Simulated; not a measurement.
# TiO2: Cu on a Ti site, part 3 of 4

Aim: put Cu on a Ti site into a supercell of TiO2, relax it, and see where its spin, its levels and any extra charge sit.

DFT PBE, scalar-relativistic, plane waves, PAW. Earlier steps stand in the parts before.

### Step 5. Energy-resolved densities of the defect cell

Contents of input.yaml:

```yaml
crystal:
  lattice:
    - [8.904794, 0.0, 0.0]
    - [0.000416, 9.415214, 0.0]
    - [1.48357, 0.242353, 7.083465]
  atoms:
    - { symbol: Cu, position: [0.2200971861, 0.2499587354, 0.6860542849], spin: 0.35 }
    - { symbol: Ti, position: [0.2211632426, 0.760797698, 0.6803205531] }
    - { symbol: Ti, position: [0.5517031703, 0.2634988239, 0.6860231907] }
    - { symbol: Ti, position: [0.5536743141, 0.7563941461, 0.6835953364] }
    - { symbol: Ti, position: [0.8877276933, 0.2615454493, 0.6854871269] }
    - { symbol: Ti, position: [0.8873842893, 0.760963551, 0.6812579592] }
    - { symbol: Ti, position: [0.1158475119, 0.2407808245, 0.3135086132], spin: -0.01 }
    - { symbol: Ti, position: [0.1148930822, 0.7380321254, 0.3157078716] }
    - { symbol: Ti, position: [0.4491923234, 0.2358812873, 0.31475266], spin: -0.01 }
    - { symbol: Ti, position: [0.4484517402, 0.742208144, 0.3156398385] }
    - { symbol: Ti, position: [0.7822084045, 0.2414344355, 0.3203096193] }
    - { symbol: Ti, position: [0.781360825, 0.7417880876, 0.3161467431] }
    - { symbol: Ti, position: [0.0014972893, 0.0008122278, 0.0024240232] }
    - { symbol: Ti, position: [0.0041825554, 0.4989189358, -0.0063542848] }
    - { symbol: Ti, position: [0.3339806675, -0.00289927, -0.0027373225] }
    - { symbol: Ti, position: [0.3318038161, 0.4964886699, -0.0018082312] }
    - { symbol: Ti, position: [0.6695393699, 0.0011939389, -0.0035753774] }
    - { symbol: Ti, position: [0.6661780803, 0.504045076, 0.0085961619] }
    - { symbol: O, position: [0.1868175208, 0.4082159941, 0.882762479], spin: 0.06 }
    - { symbol: O, position: [0.188550187, 0.9085553456, 0.8724414216] }
    - { symbol: O, position: [0.5224531948, 0.4089300378, 0.8728619104] }
    - { symbol: O, position: [0.522541923, 0.9090983257, 0.8708230933] }
    - { symbol: O, position: [0.8552108108, 0.4074916789, 0.8750369673] }
    - { symbol: O, position: [0.8562195362, 0.9097229783, 0.8719747663] }
    - { symbol: O, position: [0.0850348396, 0.3466230493, 0.553350805], spin: 0.07 }
    - { symbol: O, position: [0.0760661462, 0.8528033076, 0.5489190193] }
    - { symbol: O, position: [0.3987751161, 0.3463942138, 0.5536085392], spin: 0.06 }
    - { symbol: O, position: [0.4095321375, 0.8525969387, 0.5486297172] }
    - { symbol: O, position: [0.7427239245, 0.354656768, 0.5518486353], spin: 0.01 }
    - { symbol: O, position: [0.7431220197, 0.8524014675, 0.5486139335] }
    - { symbol: O, position: [0.3024446494, 0.3466963611, 0.1977235674] }
    - { symbol: O, position: [0.3020485128, 0.8474581837, 0.1950764245] }
    - { symbol: O, position: [0.6321709872, 0.3489777355, 0.2000532137] }
    - { symbol: O, position: [0.6351801743, 0.8485442756, 0.196028959] }
    - { symbol: O, position: [0.9686337404, 0.3500595882, 0.2027922321] }
    - { symbol: O, position: [0.9680061145, 0.8479103392, 0.1960238379] }
    - { symbol: O, position: [0.0336699662, 0.1550511046, 0.8048710613] }
    - { symbol: O, position: [0.0334700537, 0.6546922105, 0.8044408438] }
    - { symbol: O, position: [0.367471567, 0.1546630309, 0.8040910346] }
    - { symbol: O, position: [0.3669122204, 0.6544364324, 0.8042654831] }
    - { symbol: O, position: [0.6997316354, 0.1551424385, 0.8048461419] }
    - { symbol: O, position: [0.7003624043, 0.6550993152, 0.805560194] }
    - { symbol: O, position: [0.2601868707, 0.1394297474, 0.4445036106], spin: 0.32 }
    - { symbol: O, position: [0.259050182, 0.648597392, 0.451260541] }
    - { symbol: O, position: [0.5941057238, 0.149869974, 0.4521659531] }
    - { symbol: O, position: [0.592139916, 0.6482623314, 0.4522309743] }
    - { symbol: O, position: [0.9241826396, 0.149639557, 0.4526966141] }
    - { symbol: O, position: [0.9260477882, 0.6479808177, 0.4515624495] }
    - { symbol: O, position: [0.1468712261, 0.0938163488, 0.1283721722], spin: 0.01 }
    - { symbol: O, position: [0.1468525313, 0.5959350182, 0.128011715], spin: 0.01 }
    - { symbol: O, position: [0.4791974009, 0.0939250429, 0.1262298675], spin: 0.01 }
    - { symbol: O, position: [0.4801749586, 0.5951387401, 0.1295746331] }
    - { symbol: O, position: [0.8138188504, 0.0964604003, 0.1256637859] }
    - { symbol: O, position: [0.8115861315, 0.5949531096, 0.1297549152] }
magnetization:
  spin_polarized: true
basis:
  ecutwfc: 420
  fft_grid_basis: typed
kpoints:
  mp_grid: { grid: [2, 1, 2] }
hamiltonian:
  xc: pbe
  pseudopotentials: { kind: paw }
scf:
  occupations: { method: gaussian, width: 0.05 }
  n_extra_bands: 20
output:
  forces: true
  stress: false
  eigenvalues: true
  bader: false
  write_density: false
  volumetric_format: npy
  populations: true
  band_densities:
    - { e_range: [-0.85, -0.24] }
    - { e_range: [0.24, 0.85] }
    - { e_range: [0.22, 0.54] }
  dos:
    e_range: [-30, 8]
    de: 0.02
    method: { smearing: { sigma: 0.03, scheme: gaussian } }
    projected: { site_lists: { Cu: [Cu], O: [O], Ti: [Ti] } }
checkpoint:
  read: start.run
  write: ck
  compress: false
  write_wavefunctions: false
  write_every: 100000
```

On the command line:

```
$ dft run input.yaml --threads 8 --pin off --max-ram 16384MiB --backend cpu --events-out ev --progress --plain --runs-dir out
```

The program printed, shortened:

```text
Warning: the band count 240 (scf.n_extra_bands) hosts the net moment |M| = 0.8800 μB (N_el = 439) but caps the reachable moment at 2·n_bands − N_el = 41.0000 μB, below the 274 bands that the automatic rule leaves for it — a moment growing past the seed, or the majority channel's smearing [...]
Warning: checkpoint.read: spin seed differs: saved ae6f330d6fe8…, current 743152d6936b…; the loaded state replaces the seed-built initial guess (but the starting_ns of a DFT+U solve that opens without the state's occupation matrices), so the run may converge into the producing seed's [...]
Warning: RAYON_NUM_THREADS=8 ignored (pool sized by the plan → 8); use --threads N
[...]
    42      O      6.5936     0.3899
    43      O      6.5948     0.0006
    44      O      6.6053     0.0001
    45      O      6.6049    -0.0002
    46      O      6.6032     0.0005
    47      O      6.6028     0.0006
    48      O      6.6400     0.0155
    49      O      6.6459     0.0073
    50      O      6.6456     0.0149
    51      O      6.6512     0.0020
    52      O      6.6525    -0.0001
    53      O      6.6514     0.0016
  spilling = 0.003572 (of n_electrons = 439.000000)
--- Band densities, each state counted as filled ---
  window                                       electrons  max residual (eV)  cut levels
  e_range: [-0.85, -0.24]            6.000000 + 6.000000             5.3e-6           0
  e_range: [0.24, 0.85]              1.000000 + 2.000000             4.9e-6           0
  e_range: [0.22, 0.54]              1.000000 + 2.000000             4.9e-6           0
```

It took 68 s on 8 threads of Arm Neoverse V2, shared host; peak memory 6.2 GiB.

A state near the Fermi level.

- Its character is O 2p (60 %) and Cu 3d (30 %).
- The window holds 3 spin-orbitals, empty.
- The perfect supercell's gap is 2.3 eV at this level.

(Part 3 of 4 ends here.)
